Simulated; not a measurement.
# SnO2: rattled cells, part 2 of 2

Aim: for SnO2, compute energies and forces of randomly disturbed cells.

DFT LDA, scalar-relativistic, plane waves, PAW. Earlier steps stand in the parts before.

### 9 Variant: scf.algorithm direct_min

Contents of input.yaml:

```yaml
crystal:
  lattice:
    - [4.5861539442, -0.0406030289, -0.0728193819]
    - [-0.0412693827, 4.7809989591, 0.0210461376]
    - [-0.0492898897, 0.0140156655, 3.2215629576]
  atoms:
    - { symbol: Sn, position: [0.4968735084, 0.5051864368, 0.5063232154] }
    - { symbol: Sn, position: [0.0074642322, -0.0045538026, 0.0181207932] }
    - { symbol: O, position: [0.2840570683, 0.3248580561, 0.0009398846] }
    - { symbol: O, position: [0.7935209599, 0.1728060695, 0.5048672042] }
    - { symbol: O, position: [0.2132608152, 0.8310783085, 0.4583997132] }
    - { symbol: O, position: [0.704823416, 0.6706249318, 0.0113491894] }
basis:
  ecutwfc: 420
kpoints:
  mp_grid: { grid: [6, 6, 8] }
hamiltonian:
  xc: lda
scf:
  occupations: { method: gaussian, width: 0.05 }
  algorithm: direct_min
output:
  forces: true
  eigenvalues: true
  stress: true
```

The run is started by

```
dft run input.yaml --threads 2 --pin off --max-ram 5120MiB --backend cpu --events-out ev --progress --plain --runs-dir out
```

Log:

```text
Warning: RAYON_NUM_THREADS=2 ignored (pool sized by the plan → 2); use --threads N
Engine: dft, x86_64-unknown-linux-gnu
Pseudopotentials: kind: paw
Pseudopotential: Sn, paw, valence charge 14, recommended cutoff 420 eV (normal), Sn.paw
Pseudopotential: O, paw, valence charge 6, recommended cutoff 420 eV (normal), O.paw
Functional definition: SPW92
  exchange = slater_x
  correlation = pw_c
Crystal: 6 atoms, lattice volume = 70.613 Å³
Basis set: ecut = 420 eV, 1383 PW (Γ)
Bands: 32, of which v1, the nominal top of the filled ones, is band 26 counted from 1 (25 counted from 0)
Symmetry: 1 space group operations
Space group: P1 (ITA 1), of the structure as read, at distance tolerance 4.1e-5 Å
k-points: 148 of 288 (time reversal used)
Non-local potential: Sn, projectors of the file, l = 0: 2, l = 1: 2, l = 2: 2, l = 3: 2
Non-local potential: O, projectors of the file, l = 0: 2, l = 1: 2, l = 2: 1
PAW form: soft (Blöchl's): semilocal exchange-correlation on the pseudo side does not see the compensation charge
PAW frozen core: Sn, regenerated for the run's functional, and the local potential with it (the file was generated under x = pbe(κ = 0.804, μ = 0.2195149727645171), c = pbe(β = 0.06672455060314922))
PAW frozen core: O, regenerated for the run's functional, and the local potential with it (the file was generated under x = pbe(κ = 0.804, μ = 0.2195149727645171), c = pbe(β = 0.06672455060314922))
PAW one-centre angular grid: Sn, 590 points (default); XC on 64 Gauss nodes
PAW one-centre angular grid: O, 110 points (default); XC on 64 Gauss nodes
Initial density: superposition of atomic densities (neutral atoms: chi_scale 0, normalization atom), corrected by the library's trained network
Initial wavefunctions: pseudopotential atomic-orbital guess
Functional: x = slater, c = lda
SCF iter   1: F=—  HF=-13979.941810 eV  |F-HF|=—  |Δ(HF+E_count)|=         —  Δρ=1.84e-2  dr2=1.98e-1  ethr=1.77e-3  ⟨swp⟩=10.0  Hψ=23275  notcnv=2
preconditioner: auto → Resta (q_TF=auto, 2.593 Å⁻¹)  ε∞=3.7  [insulator: Δε(μ)=1.194 eV  Ē_g=19.368 eV  σ=0.050 eV  W_gap=1.00  n_scr=18 (ndim 8)  ℏωp=31.9 eV  f_vac=0.021  D(μ)=0.00/eV (n_scr^D=0)  ε∞_Penn≈3.7]
SCF iter   2: F=—  HF=-13979.909321 eV  |F-HF|=—  |Δ(HF+E_count)|=   3.25e-2  Δρ=1.37e-2  dr2=8.40e-2  ethr=3.81e-4  ⟨swp⟩=4.8  Hψ=15269  notcnv=0  defer=19
iter 3 solved again at ethr=9.18e-7 eV; its pass at ethr=1.62e-4 eV (dr2=4.77e-4 eV) is discarded
SCF iter   3: F=—  HF=-13979.881015 eV  |F-HF|=—  |Δ(HF+E_count)|=   2.83e-2  Δρ=9.91e-4  dr2=5.63e-4  ethr=9.18e-7  ⟨swp⟩=4.2  Hψ=24754  notcnv=0  defer=5
SCF iter   4: F=—  HF=-13979.880711 eV  |F-HF|=—  |Δ(HF+E_count)|=   3.03e-4  Δρ=3.11e-5  dr2=5.08e-7  ethr=9.18e-7  ⟨swp⟩=2.0  Hψ=8645  notcnv=0  defer=3
SCF iter   5: F=—  HF=-13979.880714 eV  |F-HF|=—  |Δ(HF+E_count)|=   2.83e-6  Δρ=1.49e-5  dr2=1.30e-7  ethr=9.77e-10  ⟨swp⟩=5.0  Hψ=17631  notcnv=0  defer=2
SCF iter   6: F=-13979.880714 eV  HF=-13979.880714 eV  |F-HF|=1.32e-8  |Δ(HF+E_count)|=   4.22e-8  Δρ=5.09e-6  dr2=1.44e-8  ethr=2.50e-10  ⟨swp⟩=4.0  Hψ=10754  notcnv=0  defer=2
SCF 1 converged in 6 iterations: F = -13979.880714 eV  dr2 = 1.44e-8
  Residual-converged pass: ⟨swp⟩=3.2  Hψ=11547  notcnv=0  max |occ|·‖R‖ = 6.7e-6 eV (tolerance 6.7e-6 eV)  dr2=1.56e-8  dr2_onsite=1.31e-9  max |Δocc| = 9.6e-85
SCF converged after 6 iterations
Stability not checked: this state was not tested for a lower state beside it, because a direct minimisation reached the state, and no test of it is asked (direct_minimisation; see scf.lower_state_search)
Free energy (F): -13979.880714 eV
Harris-Foulkes:  -13979.880714 eV  (|F-HF|=1.32e-8)
Internal energy: -13979.880714 eV  (E = F + TS)
E sigma→0 (E₀):  -13979.880714 eV
Fermi energy:    9.947598 eV
--- Per-component energies (eV) ---
  E_band       = -120.359236
  E_kinetic    = 1083.262293
  E_local      = -2832.113854  (includes V_loc(G=0)·N_el)
  E_nonlocal   = 151.425823
  E_hartree    = 1468.510651
  E_xc         = -1042.602292
  E_vxc        = -565.153186  (∫ρ·V_xc dr)
  E_paw        = -8602.848038  (= ΣΔE_a)
  E_vpaw       = -894.812818  (= ΣTr[D̂ρ^β])
  E_aug_tail   = 0.010050  (compensation charges beyond the density's cutoff)
  E_ewald      = -4206.762829
  E_core_change = 1.237482  (= ΣΔE_core)
  E_smearing   = -0.000000  (= −TS)
  E_closure    = 0.000000  (closes the sum)
  Σ components = -13979.880714   (vs F -13979.880714, Δ=0.00e0)
--- Forces (eV/Å), atoms counted from 1 ---
  atom   1  Sn     0.17507695    -0.99247846    -0.08205687
  atom   2  Sn    -2.20929947     1.39678277    -3.03781572
  atom   3  O      0.28122728     0.30535157    -0.18807407
  atom   4  O     -0.32604858     0.28696852     0.23288304
  atom   5  O      1.50818554    -1.62356515     3.37998902
  atom   6  O      0.57093000     0.62692836    -0.30496263
  max |Σ_I F_I| component: 7.17e-5 eV/Å
--- Stress (GPa, compression-positive) ---
        5.998636       1.984940       6.812918
        1.984940       2.429002      -3.982751
        6.812918      -3.982752       3.092551
  P = ⅓ Tr σ = 3.8401 GPa (38.401 kbar)
--- Band table (eV; the first three rows and the last of 148) ---
  k-point 0: bands = ["-11.7228", "-11.0193", "-10.6466", "-10.6344", "-10.5946", "-10.4632", "-10.4498", "-10.3532", "-10.3006", "-10.2459", "-9.3671", "-7.5022", "-7.2220", "-5.6132", "1.2595", "4.8949", "5.1902", "5.6151", "6.1989", "7.1365", "7.3904", "8.0093", "8.1921", "8.5360", "8.6902", "9.2760", "10.6192", "14.9389", "15.2971", "15.6291", "19.5912", "20.0011"]
  k-point 1: bands = ["-11.6570", "-10.9898", "-10.7908", "-10.6759", "-10.5740", "-10.4609", "-10.4534", "-10.3721", "-10.3021", "-10.2629", "-9.3063", "-7.2550", "-7.0025", "-5.7284", "1.2049", "4.9485", "5.2007", "5.6387", "6.2444", "6.3183", "7.2241", "7.4338", "7.6579", "8.5635", "8.7110", "9.2048", "11.5377", "15.2981", "15.9276", "16.2470", "18.7593", "20.6146"]
  k-point 2: bands = ["-11.5144", "-11.1057", "-11.0578", "-10.6180", "-10.5400", "-10.4444", "-10.4261", "-10.4029", "-10.3167", "-10.2860", "-9.0582", "-6.7066", "-6.5649", "-6.0364", "1.1312", "4.4486", "4.9501", "5.6092", "5.8868", "6.3845", "6.5446", "6.6915", "6.9423", "8.4218", "8.5844", "8.9247", "13.1407", "15.8724", "17.3344", "17.5472", "18.2024", "20.5573"]
  k-point 147: bands = ["-11.5492", "-11.4527", "-10.9177", "-10.8341", "-10.4678", "-10.4168", "-10.3703", "-10.3642", "-10.2846", "-10.2557", "-7.6698", "-7.2938", "-6.0751", "-5.8356", "0.9889", "1.3429", "4.1388", "4.2291", "6.6408", "6.7550", "6.9839", "7.1614", "8.2021", "8.3084", "8.4876", "8.7901", "14.2085", "14.4500", "17.7410", "18.0463", "19.8061", "20.0363"]
```

Wall time 34 s (2 threads of AMD EPYC 7R13 (Zen 3), shared host); peak memory 0.89 GiB.

```tsv
run	ending	energy change	pressure (GPa)	gap (eV)	force (eV/Å)	cycles	time
step 8	converged	0	3.8	1.34	4.04	8	14 s
variant	converged	0.0 meV/atom	3.8	1.34	4.04	6	34 s
```

Same state: the changed solver leaves the energy within 0.5 meV/atom.

### 10 rms move = 0.167 Å

Contents of input.yaml:

```yaml
crystal:
  lattice:
    - [4.9042773832, -0.0168005363, -0.1612731798]
    - [-0.0170762571, 4.864384237, 0.1103486267]
    - [-0.1091623829, 0.0734866162, 3.1785880871]
  atoms:
    - { symbol: Sn, position: [0.4820247623, 0.4894269412, 0.499534737] }
    - { symbol: Sn, position: [-0.0229192947, -0.0173901601, -0.0082371385] }
    - { symbol: O, position: [0.3070489428, 0.3579363664, 0.0367528082] }
    - { symbol: O, position: [0.8029339124, 0.1977635669, 0.4771821693] }
    - { symbol: O, position: [0.2200963148, 0.8208958643, 0.5446143948] }
    - { symbol: O, position: [0.7108153624, 0.6513674213, -0.049846971] }
basis:
  ecutwfc: 420
kpoints:
  mp_grid: { grid: [6, 6, 8] }
hamiltonian:
  xc: lda
scf:
  occupations: { method: gaussian, width: 0.05 }
output:
  forces: true
  stress: true
  eigenvalues: true
  write_density: true
  write_potential: true
  elf: true
  volumetric_format: npy
```

The run is started by

```
dft run input.yaml --threads 2 --pin off --max-ram 5120MiB --backend cpu --events-out ev --progress --plain --runs-dir out
```

Log, shortened:

```text
[...]
SCF converged after 8 iterations
Free energy (F): -13978.852462 eV
[...]
E sigma→0 (E₀):  -13978.852462 eV
Fermi energy:    8.674456 eV
[...]
--- Forces (eV/Å), atoms counted from 1 ---
  atom   1  Sn     2.33073708     1.76801828     2.73423232
  atom   2  Sn     0.80348128     0.03907679     0.64777622
  atom   3  O     -3.42600511    -3.59408042    -3.91148958
  atom   4  O      0.44778662    -1.04441259     0.08027912
  atom   5  O     -1.27053821     1.19214920    -1.07273766
  atom   6  O      1.11452673     1.63921601     1.52192415
[...]
--- Stress (GPa, compression-positive) ---
       -3.293763       5.361347       9.928701
        5.361348      -4.960586       1.461097
        9.928701       1.461096       3.776037
  P = ⅓ Tr σ = -1.4928 GPa (-14.928 kbar)
--- Band table (eV; the first three rows and the last of 148) ---
[...]
```

Wall time 16 s (2 threads of AMD EPYC 7R13 (Zen 3), shared host); peak memory 0.57 GiB.

Density in a lattice plane of the grid's cell (edges 4.91 and 4.87 Å, at 0.500 of the third edge), which holds Sn and O.

Ten even steps from '0' (0.03 e/Å³) to '9' (14.77 e/Å³):
```
000001100000000000000000
000122210000000000000000
000134421000000000000000
000234421000000000000000
000123210000000000000000
000011100000000000000000
000000000000000000000000
000000000112221000000000
000000000246642100000000
000000001369973100000000
000000001258863100000000
000000000124431000000000
000000000011110000000000
000000000000000000121100
000000000000000001343210
000000000000000002444310
000000000000000001343210
000000000000000001122100
000000000000000000000000
000000000000000000000000
```
Columns run along the first of these edges and rows up along the second, over one cell in 24 and 20 even steps from the bottom left corner. Atoms in the plane (fractional): Sn at (0.48, 0.49), O at (0.80, 0.20), O at (0.22, 0.82).

ELF in the same plane.

Ten even steps from ' ' (0.00) to '@' (0.86):
```
..--++##%%@@@@@@@@##++::        ..::----::::....
::++##%%%%%%@@@@@@@@**--..            ....    ..
==##%%%%**++**%%@@@@##--..                    ..
++##@@@@##==++%%@@%%**--..                    ::
==##@@@@@@%%%%@@@@##==::..........            ..
--**%%@@@@@@@@%%**==::::::::........          ..
..==**##%%%%##++--::::::::::::::......          
  ..--======--::::::....  ..::::::....          
      ........::::..        ..::::....          
          ....::::            ::::....          
          ....::::..          ::::....::::::....
..          ..::::::        ..::::::==******++--
==..        ....::::::::::::::::--**%%@@@@@@%%##
**::          ....::::::::::::--**%%@@@@@@@@@@%%
##--..          ............--**%%@@%%**##@@@@@@
**--..                ....::++%%@@@@**--==##@@@@
++::                      ::++%%@@@@%%++**%%%%%%
--..    ........          ..==##@@@@@@%%%%%%%%**
..  ..::--======--..        ::++##%%@@@@%%##++--
....::==**%%%%%%##++::      ..::==********==::..
```
Columns run along the first of these edges and rows up along the second, over one cell in 24 and 20 even steps from the bottom left corner. Atoms in the plane (fractional): Sn at (0.48, 0.49), O at (0.80, 0.20), O at (0.22, 0.82).

Both are smooth fields of the valence electrons: close to the nuclei they are not physical.

Outside the cores ELF peaks at 0.87 beside O, off the lines to its neighbours, 0.6 Å from O; 0.84 in the shell around O, 0.7 Å from O.

### 11 rms move = 0.320 Å

Contents of input.yaml:

```yaml
crystal:
  lattice:
    - [4.788004, 0.0, 0.0]
    - [0.0, 4.866582, 0.0]
    - [0.0, 0.0, 3.240898]
  atoms:
    - { symbol: Sn, position: [0.4972131517, 0.4907343076, 0.4656172347] }
    - { symbol: Sn, position: [0.0424740634, 0.0066681409, -0.0205563172] }
    - { symbol: O, position: [0.2162213548, 0.2695454818, 0.0400238647] }
    - { symbol: O, position: [0.8452566291, 0.1855827485, 0.4729758372] }
    - { symbol: O, position: [0.1477628132, 0.7996867471, 0.5006223283] }
    - { symbol: O, position: [0.7510719878, 0.747782574, 0.0413170523] }
basis:
  ecutwfc: 420
kpoints:
  mp_grid: { grid: [6, 6, 8] }
hamiltonian:
  xc: lda
scf:
  occupations: { method: gaussian, width: 0.05 }
output:
  forces: true
  stress: true
  eigenvalues: true
```

The run is started by

```
dft run input.yaml --threads 2 --pin off --max-ram 5120MiB --backend cpu --events-out ev --progress --plain --runs-dir out
```

Log, shortened:

```text
Warning: RAYON_NUM_THREADS=2 ignored (pool sized by the plan → 2); use --threads N
[...]
[... 4 set-up lines as earlier in the session ...]
[...]
Crystal: 6 atoms, lattice volume = 75.517 Å³
Basis set: ecut = 420 eV, 1479 PW (Γ)
[...]
  atom   3  O     17.68131431    23.05572612     2.56535279
  atom   4  O     -3.80974706     2.30345129     1.12301046
  atom   5  O      4.08592195    -3.36679919    -0.88067900
  atom   6  O     -5.46361436    -4.36993434    -0.35654388
[...]
--- Stress (GPa, compression-positive) ---
       17.052223      39.595378       2.576104
       39.595375      53.728412      10.641656
        2.576103      10.641656      12.550392
  P = ⅓ Tr σ = 27.7770 GPa (277.770 kbar)
--- Band table (eV; the first three rows and the last of 148) ---
[...]
```

Run time: 12 s. Hardware: 2 threads of AMD EPYC 7R13 (Zen 3), shared host; peak memory 0.56 GiB.

### 12 A further run, with the input changed

input.yaml, as its differences from that of step 11:

```diff
@@ -20,5 +20,9 @@
   occupations: { method: gaussian, width: 0.05 }
+  max_iter: 60
 output:
   forces: true
+  eigenvalues: true
   stress: true
-  eigenvalues: true
+magnetization:
+  spin_polarized: true
+  initial_magnetization: 15
```

The run is started by

```
dft run input.yaml --threads 2 --pin off --max-ram 5120MiB --backend cpu --events-out ev --progress --plain --runs-dir out
```

Log, shortened:

```text
Warning: RAYON_NUM_THREADS=2 ignored (pool sized by the plan → 2); use --threads N
[...]
[... 4 set-up lines as earlier in the session ...]
[...]
Crystal: 6 atoms, lattice volume = 75.517 Å³
Basis set: ecut = 420 eV, 1479 PW (Γ)
Bands: 41, of which v1, the nominal top of the filled ones, is band 26 counted from 1 (25 counted from 0)
[... 1 set-up line as earlier in the session ...]
[...]
WARN: the starting moments were not kept: the SCF closed with an absolute magnetisation of 3.4e-6 μB, where they sum to 15 μB in size (6 sites). That is at most 0.1 of that sum. Measured as dr2_m measures the in/out step, that magnetisation stands 2.2e-12 eV from none, at or under the [...]
Fermi energy:    8.799677 eV
[...]
--- Forces (eV/Å), atoms counted from 1 ---
  atom   1  Sn     1.38793444     0.93314284     0.03663164
  atom   2  Sn   -13.88178298   -18.55555301    -2.48777221
  atom   3  O     17.68129436    23.05568129     2.56535236
  atom   4  O     -3.80974481     2.30343088     1.12300313
  atom   5  O      4.08590634    -3.36677841    -0.88068058
  atom   6  O     -5.46362016    -4.36993753    -0.35653788
[...]
--- Stress (GPa, compression-positive) ---
       17.052128      39.595321       2.576067
       39.595321      53.728225      10.641601
        2.576067      10.641601      12.550166
  P = ⅓ Tr σ = 27.7768 GPa (277.768 kbar)
--- Band table (eV; the first three rows and the last of 296) ---
[...]
```

Wall time 57 s (2 threads of AMD EPYC 7R13 (Zen 3), shared host); peak memory 0.83 GiB.

### 13 Can this result be trusted?

The run converged and reported no error, with warnings (seeded moment not kept). Its log warns: «the starting moments were not kept: the SCF closed with an absolute magnetisation of 3.4e-6 μB, where they sum to 15 μB in size (6 sites) ...»

In the input, magnetization.spin_polarized is true; magnetization.initial_magnetization is 15. The risk: unrealistic starting moment. The run ends with a total moment of 0.00 μB. No harm here: the energy lies within 1 meV an atom of the sound run's.

To undo it: delete magnetization.spin_polarized and magnetization.initial_magnetization (the default then holds).

```tsv
run	ending	energy change	pressure (GPa)	gap (eV)	force (eV/Å)	cycles	time
step 11	converged	0	27.8	0.14	29.17	9	12 s
altered	converged	0.0 meV/atom	27.8	0.14	29.17	21	57 s
```

With the changed spin polarisation the energy stays within 0.5 meV/atom: no moment survives, so both runs end on the same non-magnetic state.

### 14 At rms move = 0.428 Å

Contents of input.yaml:

```yaml
crystal:
  lattice:
    - [4.8173805482, 0.008035667, 0.0490761632]
    - [0.0081675438, 4.8329905378, -0.0505454909]
    - [0.0332186103, -0.033660746, 3.5605882469]
  atoms:
    - { symbol: Sn, position: [0.5556406827, 0.4823086582, 0.5781134869] }
    - { symbol: Sn, position: [0.0384873829, 0.026515736, 0.076662079] }
    - { symbol: O, position: [0.3177924012, 0.2146882513, 0.0040708201] }
    - { symbol: O, position: [0.7156511613, 0.2484850937, 0.4504305638] }
    - { symbol: O, position: [0.2002382425, 0.866992293, 0.3643143317] }
    - { symbol: O, position: [0.6721901294, 0.6610099679, 0.0264087185] }
basis:
  ecutwfc: 420
kpoints:
  mp_grid: { grid: [6, 6, 8] }
hamiltonian:
  xc: lda
scf:
  occupations: { method: gaussian, width: 0.05 }
output:
  forces: true
  stress: true
  eigenvalues: true
```

The run is started by

```
dft run input.yaml --threads 2 --pin off --max-ram 5120MiB --backend cpu --events-out ev --progress --plain --runs-dir out
```

Log, shortened:

```text
[...]
SCF converged after 10 iterations
Free energy (F): -13961.946840 eV
[...]
E sigma→0 (E₀):  -13961.946840 eV
Fermi energy:    7.144785 eV
[...]
--- Forces (eV/Å), atoms counted from 1 ---
  atom   1  Sn   -25.16735010    33.71579165    11.58883001
  atom   2  Sn   -25.23629835     5.80199705   -16.37066403
  atom   3  O     10.30487766    10.66954589    -4.42634658
  atom   4  O     25.70110629   -35.86684884   -13.39401627
  atom   5  O     12.95964361   -16.71587727    21.43625702
  atom   6  O      1.43805121     2.39537137     1.16593159
[...]
--- Stress (GPa, compression-positive) ---
       73.965834     -51.590626       5.644957
      -51.590626     107.953875      -3.248698
        5.644957      -3.248695      44.247102
  P = ⅓ Tr σ = 75.3889 GPa (753.889 kbar)
--- Band table (eV; the first three rows and the last of 148) ---
[...]
```

Wall time 16 s (2 threads of AMD EPYC 7R13 (Zen 3), shared host); peak memory 0.58 GiB.

### 15 rms move = 0.465 Å

Contents of input.yaml:

```yaml
crystal:
  lattice:
    - [4.788004, 0.0, 0.0]
    - [0.0, 4.866582, 0.0]
    - [0.0, 0.0, 3.240898]
  atoms:
    - { symbol: Sn, position: [0.5109751007, 0.5059255306, 0.497983144] }
    - { symbol: Sn, position: [0.0325513817, -0.002266893, 0.112554603] }
    - { symbol: O, position: [0.2973592237, 0.3641201638, 0.1669969262] }
    - { symbol: O, position: [0.8062782608, 0.1858108074, 0.3578806062] }
    - { symbol: O, position: [0.2498546251, 0.8076088276, 0.5162771402] }
    - { symbol: O, position: [0.602981408, 0.6388015637, -0.1516924197] }
basis:
  ecutwfc: 420
kpoints:
  mp_grid: { grid: [6, 6, 8] }
hamiltonian:
  xc: lda
scf:
  occupations: { method: gaussian, width: 0.05 }
output:
  forces: true
  stress: true
  eigenvalues: true
```

The run is started by

```
dft run input.yaml --threads 2 --pin off --max-ram 5120MiB --backend cpu --events-out ev --progress --plain --runs-dir out
```

Log, shortened:

```text
[...]
SCF converged after 9 iterations
Free energy (F): -13962.598515 eV
[...]
E sigma→0 (E₀):  -13962.598515 eV
Fermi energy:    8.890429 eV
[...]
--- Forces (eV/Å), atoms counted from 1 ---
  atom   1  Sn    -9.13483313   -23.07883250   -37.18234581
  atom   2  Sn     9.98219421    -6.20972542    -9.14735845
  atom   3  O     -9.66937470    -8.51857736    -9.32581578
  atom   4  O     -9.43962344     6.79976556     7.53519976
  atom   5  O     -4.41527355     3.88321159     1.44867172
  atom   6  O     22.67695917    27.12425192    46.67179474
[...]
--- Stress (GPa, compression-positive) ---
       73.984185       8.501529      48.957927
        8.501530      70.612492      77.192683
       48.957931      77.192685     139.534402
  P = ⅓ Tr σ = 94.7104 GPa (947.104 kbar)
--- Band table (eV; the first three rows and the last of 148) ---
[...]
```

Wall time 14 s (2 threads of AMD EPYC 7R13 (Zen 3), shared host); peak memory 0.55 GiB.

### 16 The scan collected

Collected from the runs (energy zero: the undisturbed cell):

```tsv
rms move (Å)	ΔE (meV/atom)	largest force (eV/Å)	shortest distance (Å)	pressure (GPa)	gap on the mesh (eV)
0.000	0.0	0.17	2.09	-11.2	0.68
0.075	50.8	4.04	1.86	3.8	1.34
0.088	125.0	3.82	1.87	2.5	1.08
0.167	222.2	6.32	1.79	-1.5	0.87
0.320	1297.4	29.17	1.54	27.8	0.14
0.412	2970.0	54.98	1.40	95.1	0.24
0.417	1406.9	18.69	1.60	32.5	0.09
0.428	3039.8	46.11	1.43	75.4	0.35
0.465	2931.2	58.55	1.38	94.7	0.45
```

### 17 Summary of results

This closing draws on all 2 parts.

```
                                                                                             quantity                                      value
                                                                                       costliest cell  3039.8 meV/atom at an rms move of 0.428 Å
step 6, run with n_extra_bands 2, dr2_threshold 1.0e-08, lower_state_search standard (against step 5)                               0.0 meV/atom
                                           step 9, run with scf.algorithm direct_min (against step 8)                               0.0 meV/atom
                    step 12, run with spin_polarized true, initial_magnetization 15 (against step 11)                   converged, 21 SCF cycles
```

The cost runs from 50.8 to 3039.8 meV/atom. Energy over the square of the rms move lies between 8.0 and 17.5 eV/Å² per atom; a harmonic solid under isotropic random moves would keep it roughly constant, while strain and close contacts change it. The gap on the mesh stays between 0.09 and 1.34 eV. Where forces pass 15 eV/Å atoms stand far too close, the PAW spheres overlap strongly and those numbers are rough.
